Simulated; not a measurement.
# CH₃B₂Br: single points with varied inputs, part 2 of 2

Gaussian basis; the settings change from run to run. The steps go on from the part before.

**8. B2GP-PLYP/aug-cc-pVTZ**

Set apart from the defaults: atoms shaken by 0.03 Å, the search for lower states set to off.

File in.yaml:

```yaml
crystal:
  periodic: [false, false, false]
  atoms:
    - {symbol: Br, position_ang: [-2.249485, -1.017906, -0.515218]}
    - {symbol: C, position_ang: [-0.550886, -0.221438, -0.030289]}
    - {symbol: B, position_ang: [0.131945, 0.497287, 1.038653]}
    - {symbol: B, position_ang: [0.978103, 0.185685, -0.269020]}
    - {symbol: H, position_ang: [0.039938, -0.485341, -1.067716]}
    - {symbol: H, position_ang: [-0.115561, 0.851105, 2.068506]}
    - {symbol: H, position_ang: [1.829562, 0.079243, -1.129159]}
basis:
  gaussian: {orbitals: aug-cc-pVTZ}
hamiltonian: {xc: {name: B2GP-PLYP}}
scf: {lower_state_search: off}
output: {forces: true}
```

Launch:

```console
$ dft run in.yaml --threads 2 --pin off --events-out ev --progress --plain --max-ram 4352MiB
```

What it wrote:

```text
Functional definition: B2GP-PLYP
  name "B2GP-PLYP"
  cite "Karton, Tarnopolsky, Lamère, Schatz & Martin, J. Phys. Chem. A 112, 12868 (2008) doi:10.1021/jp801805p"
  cite "Becke, Phys. Rev. A 38, 3098 (1988) doi:10.1103/PhysRevA.38.3098"
  cite "Lee, Yang & Parr, Phys. Rev. B 37, 785 (1988) doi:10.1103/PhysRevB.37.785"
  parameter a = 0.65
  parameter c = 0.36
  exchange = (1 - a)*b88_x + a*exact_x
  correlation = (1 - c)*lyp_c + c*(mp2_os + mp2_ss)
these checks for a lower state are left out or cut short: starts, cluster_reference, orbital_swaps, neighbouring_geometries, increment
1563 factors; integrals over basis functions are off by at most 7.1e-4 eV
mean field evaluation 1: about -72455.4923 eV, gradient 3.8e1 eV
mean field evaluation 2: about -72455.6250 eV, gradient 3.8e1 eV
mean field evaluation 4: about -72459.4840 eV, gradient 5.4e0 eV
mean field evaluation 8: about -72459.5608 eV, gradient 6.4e-1 eV
mean field evaluation 16: about -72459.5621 eV, gradient 3.2e-4 eV
mean field -72459.56212606 eV, -2662.8397932776 hartree, gradient 2.5e-6 eV, S^2 0.000000; 0 other end points of the search recorded, 0 dependent functions left out
12 core orbitals not correlated: weight in the atoms' cores, before any rotation towards them, 1.000 or more for the frozen orbitals, at most 0.000 for the correlated occupied ones
reference -72459.56225452 eV, -2662.8397979981 hartree; 15, 15 occupied and 239, 239 virtual orbitals, 1563 factors
second order -19.41166555 eV of doubles, -0.00000000 eV of singles
the calculation of the forces begins
Total energy: -72466.55045411 eV, -2663.0966095965 hartree
Atom 0 at    -2.249485    -1.017906    -0.515218 Å, force     0.483197     0.214773     0.130520 eV/Å
Atom 1 at    -0.550886    -0.221438    -0.030289 Å, force     0.125792    -0.330750    -0.883735 eV/Å
Atom 2 at     0.131945     0.497287     1.038653 Å, force     0.221677    -1.067068    -2.422694 eV/Å
Atom 3 at     0.978103     0.185685    -0.269020 Å, force     0.434952     0.055555    -0.205327 eV/Å
Atom 4 at     0.039938    -0.485341    -1.067716 Å, force    -0.534041     0.398168     1.250601 eV/Å
Atom 5 at    -0.115561     0.851105     2.068506 Å, force    -0.195785     0.638244     1.537243 eV/Å
Atom 6 at     1.829562     0.079243    -1.129159 Å, force    -0.535792     0.091078     0.593392 eV/Å
Dipole moment:     0.137598    -0.048907    -0.216352 e Å
Checks for a lower state left out: starts, cluster_reference, orbital_swaps, neighbouring_geometries, increment
```

Wall time 37 s (2 threads of Arm Neoverse V1, shared host); peak memory 0.99 GiB.

Largest force 2.657 eV/Å, dipole 1.25 D.

**9. PBEsol/6-31G**

Options: density fitting with def2-universal-jkfit, D4 dispersion.

File in.yaml:

```yaml
crystal:
  periodic: [false, false, false]
  atoms:
    - {symbol: Br, position_ang: [-2.218855, -1.008082, -0.537709]}
    - {symbol: C, position_ang: [-0.548366, -0.233603, -0.085796]}
    - {symbol: B, position_ang: [0.110801, 0.489673, 0.976779]}
    - {symbol: B, position_ang: [0.987182, 0.189556, -0.278502]}
    - {symbol: H, position_ang: [0.027711, -0.495603, -1.050379]}
    - {symbol: H, position_ang: [-0.112863, 0.921708, 2.050159]}
    - {symbol: H, position_ang: [1.815688, 0.068452, -1.120253]}
basis:
  gaussian: {orbitals: 6-31G, fitting: {mean_field: def2-universal-jkfit}}
hamiltonian: {xc: {name: PBEsol}, dispersion: d4}
```

The command is unchanged.

What it wrote:

```text
Functional definition: PBEsol
  name "PBEsol"
  cite "Perdew et al., Phys. Rev. Lett. 100, 136406 (2008) doi:10.1103/PhysRevLett.100.136406"
  cite "Perdew, Burke & Ernzerhof, Phys. Rev. Lett. 77, 3865 (1996) doi:10.1103/PhysRevLett.77.3865"
  parent pbesol
  exchange = pbesol_x
  correlation = pbesol_c
545 factors; integrals over basis functions are off by at most 4.3e-2 eV
mean field evaluation 1: about -72395.6187 eV, gradient 3.7e1 eV
mean field evaluation 2: about -72389.9623 eV, gradient 5.5e1 eV
mean field evaluation 4: about -72399.6948 eV, gradient 6.7e0 eV
mean field evaluation 8: about -72399.8402 eV, gradient 1.4e-1 eV
mean field -72399.84027732 eV, -2660.6450558174 hartree, gradient 9.4e-6 eV, S^2 0.000000; 0 other end points of the search recorded, 0 dependent functions left out
reference -72399.84030619 eV, -2660.6450568780 hartree; 27, 27 occupied and 35, 35 virtual orbitals, 545 factors
Total energy: -72399.88393264 eV, -2660.6466601208 hartree
```

It took 0.7 s on 2 threads of Arm Neoverse V1, shared host.

**10. wPBEh/aug-pcseg-2**

Edit in.yaml of step 9 so:

```diff
@@ -11,3 +11,4 @@
 basis:
-  gaussian: {orbitals: 6-31G, fitting: {mean_field: def2-universal-jkfit}}
-hamiltonian: {xc: {name: PBEsol}, dispersion: d4}
+  gaussian: {orbitals: aug-pcseg-2}
+hamiltonian: {xc: {name: wPBEh}}
+output: {forces: true}
```

Same command.

What it wrote:

```text
Functional definition: wPBEh
  name "wPBEh"
  cite "Heyd, Scuseria & Ernzerhof, J. Chem. Phys. 118, 8207 (2003) doi:10.1063/1.1564060"
  cite "Krukau, Vydrov, Izmaylov & Scuseria, J. Chem. Phys. 125, 224106 (2006) doi:10.1063/1.2404663"
  cite "Heyd & Scuseria, J. Chem. Phys. 120, 7274 (2004) doi:10.1063/1.1668634"
  cite "Ernzerhof & Perdew, J. Chem. Phys. 109, 3313 (1998) doi:10.1063/1.476928"
  cite "Perdew, Burke & Ernzerhof, Phys. Rev. Lett. 77, 3865 (1996) doi:10.1103/PhysRevLett.77.3865"
  parent pbe
  parameter a = 0.25
  parameter omega = 0.11/bohr
  exchange = wpbe_x - a*pbe_x_sr(omega) + a*exact_x_sr(omega)
  correlation = pbe_c
1245 factors; their error is unknown
155 factors; integrals over basis functions are off by at most 2.2e-6 eV
mean field evaluation 1: about -72459.8490 eV, gradient 6.7e1 eV
mean field evaluation 2: about -72417.5752 eV, gradient 1.3e2 eV
mean field evaluation 4: about -72471.5980 eV, gradient 1.4e1 eV
mean field evaluation 8: about -72472.1952 eV, gradient 1.9e-1 eV
mean field evaluation 16: about -72472.5526 eV, gradient 1.5e-3 eV
mean field -72472.55263530 eV, -2663.3171856868 hartree, gradient 2.7e-5 eV, S^2 0.000000; 0 other end points of the search recorded, 0 dependent functions left out
the calculation of the forces begins
reference -72472.55269053 eV, -2663.3171877164 hartree; 27, 27 occupied and 239, 239 virtual orbitals, 1245 factors
Total energy: -72472.55269053 eV, -2663.3171877164 hartree
Atom 0 at    -2.218855    -1.008082    -0.537709 Å, force    -0.097448    -0.044974    -0.026531 eV/Å
Atom 1 at    -0.548366    -0.233603    -0.085796 Å, force     0.145686     0.054746     0.012558 eV/Å
Atom 2 at     0.110801     0.489673     0.976779 Å, force    -0.002383    -0.011064    -0.023220 eV/Å
Atom 3 at     0.987182     0.189556    -0.278502 Å, force    -0.017321    -0.007706    -0.001748 eV/Å
Atom 4 at     0.027711    -0.495603    -1.050379 Å, force    -0.017928     0.012278     0.039777 eV/Å
Atom 5 at    -0.112863     0.921708     2.050159 Å, force     0.009407    -0.010690    -0.028863 eV/Å
Atom 6 at     1.815688     0.068452    -1.120253 Å, force    -0.020014     0.007410     0.028027 eV/Å
Dipole moment:     0.114843    -0.073658    -0.237370 e Å
```

It took 12 s on 2 threads of Arm Neoverse V1, shared host; peak memory 0.84 GiB.

Largest force 0.156 eV/Å, dipole 1.32 D.

**11. The runs in one table**

```csv
level,charge,multiplicity,geometry,functions,energy (eV),time
HSE06/STO-3G,0,1,shaken,36,-71676.095,0.85 s
CCSD(T)/def2-SVPD,1,2,shaken,125,-72411.994,6.9 min
CAM-B3LYP/pcseg-2,0,1,shaken,175,-72485.608,3.4 s
B2GP-PLYP/cc-pVDZ,0,1,"relaxed, point charge",84,-72461.999,3.7 s
wB97X/def2-mTZVP,0,1,scaled,102,-72476.166,4.1 s
BCCD(T)/STO-3G,1,2,shaken,36,-71629.204,2 s
B2GP-PLYP/aug-cc-pVTZ,0,1,shaken,266,-72466.550,37 s
PBEsol/6-31G,0,1,relaxed,62,-72399.884,0.7 s
wPBEh/aug-pcseg-2,0,1,relaxed,266,-72472.553,12 s
```

**12. Results**

What follows sums up all 2 parts.

```
                                         quantity                       value
                                             runs                           9
                                         quickest         PBEsol/6-31G, 0.7 s
                                          slowest  CCSD(T)/def2-SVPD, 6.9 min
spread of total energies, same state and geometry                     72.7 eV
```

What this shows: CCSD(T)/def2-SVPD took 593 times as long as PBEsol/6-31G. The jobs differ in tasks and options as well as level. At the PBE0-D4/def2-TZVP geometry and in the same state, runs without warnings or point charges leave forces up to 0.16 eV/Å (wPBEh/aug-pcseg-2), against 4.9 eV/Å where the atoms were moved.
